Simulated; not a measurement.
**SrNi2As2: relaxation and properties**

This session takes SrNi2As2 and sets out to find the equilibrium cell and see whether it has a gap, which orbitals make up the states near it and how charge is shared.

Computed with an electronic-structure code (DFT LDA, scalar-relativistic, plane waves, PAW, unless a step's input says otherwise).

**Measured values to compare with.**

Q: What are the lattice constants?
A: Single-crystal x-ray diffraction gives a = 4.1374 ± 0.0008 Å and c = 10.188 ± 0.004 Å at 124 K for a plate-like crystal grown from Pb flux [1]. A crystal grown from Bi flux has a = 4.1483 ± 0.0011 Å and c = 10.231 ± 0.003 Å at room temperature [2].

Q: Why do the two cells differ?
A: The warmer cell is longer by 0.011 Å in a and 0.043 Å in c, differences of a size that thermal expansion can explain, though the different fluxes may contribute.

Q: Is it a superconductor?
A: Yes. Specific heat on Pb-flux crystals shows a bulk transition at 0.62 K, located by an equal-area construction; the midpoint of the resistive transition is at 0.66 K [1].

Q: What else does the specific heat give?
A: A fit between 0.7 and 3 K, above the transition, yields an electronic coefficient γ of 8.7 mJ/mol K², and its T³ lattice term corresponds to a Debye temperature of 244 K [1].

Q: What separates these values from a static calculation?
A: Thermal expansion and zero-point motion enlarge the measured cell, while electron–phonon coupling raises γ above its bare band value.

Sources

[1] "Superconductivity in SrNi2As2 Single Crystals" (2008, arXiv:0808.1694)
[2] "Non-Fermi-liquid behaviors associated with a magnetic quantum-critical point in Sr(Co{1-x}Ni{x})2As2 single crystals" (2019, arXiv:1907.08238)

The values used for the comparison:

“Non-Fermi-liquid behaviors associated with a magnetic quantum-critical point in Sr(Co1-xNix)2As2 single crystals”, 2019, arxiv:1907.08238 reports, for a bulk crystal of SrNi2As2 at 300 K: lattice constant a 4.1483 ± 0.0011 Å.

“Superconductivity in SrNi2As2 Single Crystals”, 2008, arxiv:0808.1694 reports, for a bulk crystal of SrNi2As2 at 124 K: lattice constant c 10.188 ± 0.004 Å.

How close the calculation comes is told below.

## 1. The starting structure

The structure is tetragonal, space group I4/mmm (No. 139). Conventional cell: a = 4.137 Å, b = 4.137 Å, c = 10.188 Å, α = 90.00°, β = 90.00°, γ = 90.00°. Sr (site symmetry 4/mmm) has 8 As at 3.21 Å and 8 Ni at 3.28 Å as nearest neighbours. Around Ni (site symmetry -4m2) lie 4 As at 2.40 Å. As (site symmetry 4mm) is surrounded by 4 Ni at 2.40 Å and 1 As at 2.64 Å and 4 Sr at 3.21 Å.

Coordinates:

```xyz
5
Lattice="-2.0687 2.0687 5.0940 2.0687 -2.0687 5.0940 2.0687 2.0687 -5.0940" Properties=species:S:1:pos:R:3 pbc="T T T"
Sr    0.0000    0.0000    0.0000
Ni    2.0687    0.0000    2.5470
Ni    0.0000    2.0687    2.5470
As    0.0000    0.0000    6.4157
As    0.0000    0.0000    3.7723
```

## 2. A first look at the start

input.yaml

```yaml
crystal:
  lattice:
    - [-2.0687, 2.0687, 5.094]
    - [2.0687, -2.0687, 5.094]
    - [2.0687, 2.0687, -5.094]
  atoms:
    - { symbol: Sr, position: [0.0, 0.0, 0.0] }
    - { symbol: Ni, position: [0.25, 0.75, 0.5] }
    - { symbol: Ni, position: [0.75, 0.25, 0.5] }
    - { symbol: As, position: [0.62973143, 0.62973143, 0.0] }
    - { symbol: As, position: [0.37026857, 0.37026857, 0.0] }
basis:
  ecutwfc: 420
kpoints:
  mp_grid: { grid: [6, 6, 6] }
hamiltonian:
  xc: lda
scf:
  occupations: { method: gaussian, width: 0.1 }
output:
  forces: true
  stress: true
  eigenvalues: true
```

Command:

```
$ dft run input.yaml --threads 2 --pin off --max-ram 5120MiB --backend cpu --events-out ev --progress --plain --runs-dir out
```

The log of the run, shortened:

```text
[...]
SCF converged after 9 iterations
Free energy (F): -24541.929284 eV
[...]
E sigma→0 (E₀):  -24541.919948 eV
Entropy (-TS):   -0.018673 eV (-3.735 meV/atom)
Fermi energy:    13.014986 eV
[...]
--- Forces (eV/Å), atoms counted from 1 ---
  atom   1  Sr     0.00000000     0.00000000     0.00000000
  atom   2  Ni     0.00000000     0.00000000     0.00000000
  atom   3  Ni     0.00000000     0.00000000     0.00000000
  atom   4  As    -0.00000000    -0.00000000     0.96874406
  atom   5  As    -0.00000000     0.00000000    -0.96874406
[...]
--- Stress (GPa, compression-positive) ---
       -7.256359      -0.000000       0.000000
       -0.000000      -7.256359      -0.000000
        0.000000       0.000000      -6.135520
  P = ⅓ Tr σ = -6.8827 GPa (-68.827 kbar)
--- Band table (eV; the first three rows and the last of 30) ---
[...]
```

It took 4.5 s on 2 threads of Arm Neoverse V2, shared host; peak memory 0.42 GiB.

From the probe: pressure -6.9 GPa, largest force 0.97 eV/Å, gap on this mesh none (metal). With stress or forces this large, a rough relaxation on a coarse mesh goes ahead of the careful one.

(Continued in part 2 of 4.)
